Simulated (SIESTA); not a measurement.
## CaCl2 (Hydrophilite) under changes of volume

One of the cells (28.086 Å³/atom); the others are scaled copies at fixed shape and fractional positions:

```
Ca Cl
1.0
     6.24000    0.00000    0.00000
     0.00000    6.43000    0.00000
     0.00000    0.00000    4.20000
Ca Cl
2 4
Direct
  0.50000 0.50000 0.50000
  0.00000 0.00000 0.00000
  0.22500 0.82500 0.50000
  0.77500 0.17500 0.50000
  0.72500 0.67500 0.00000
  0.27500 0.32500 0.00000
```

* Program: SIESTA 5.4.2
* Functional: LDA
* Potentials or basis: PseudoDojo 0.4 standard (LDA files)
* Basis: DZP (energy shift 0.003 Ry; two zetas on semicore shells; d shell added on Ca)
* Grid cutoff: 800 Ry
* Energy shift: 0.003 Ry
* k mesh: 4 × 3 × 4
* Occupations: fermi-dirac, width 0.05 eV
* Spin: no spin polarisation

```csv
volume (Å³/atom),energy over the lowest point (meV/atom),pressure (GPa),gap on the mesh (eV),largest force (eV/Å)
26.401,0.00,-0.5,5.06,0.220
26.963,3.35,-1.4,5.06,0.228
27.525,?,?,?,?
28.086,18.04,-2.8,5.05,0.244
28.648,28.80,-3.4,5.04,0.252
29.210,41.49,-3.9,5.03,0.259
29.771,55.92,-4.3,5.02,0.267
```

**Question.** What does the run at 27.525 Å³/atom give?

**Answer.** Energy over the lowest point 9.47 meV/atom; pressure -2.1 GPa; gap on the mesh 5.05 eV; largest force 0.236 eV/Å.

Worked out: A Birch-Murnaghan fit of order 3 (a polynomial in V^(-2/3)) to the other rows has its minimum at 26.07 Å³/atom, just outside them, with B0 = V·E''(V) = 44 GPa and B' = 4.4 at fixed shape and positions, which overstates the stiffness. It gives 9.48 meV/atom at 27.525 Å³/atom, against the run's 9.47, and -dE/dV = -2.1 GPa, against -2.1. 

Energies are extrapolated to zero smearing.

Caveats: an odd mesh through Γ misses points on the zone boundary, where band edges often lie; the basis of atomic orbitals isn't converged, which shifts pressures, moduli and gaps.

Time and hardware: 7 timed runs behind this (LDA single point; inputs of 6 atoms) needed 61 to 71 s of wall time each (median 67 s), on one thread of Arm Neoverse V1. Launch command of the longest: `siesta < CaCl2.fdf > CaCl2.out 2>&1`. The hosts were shared with other jobs.
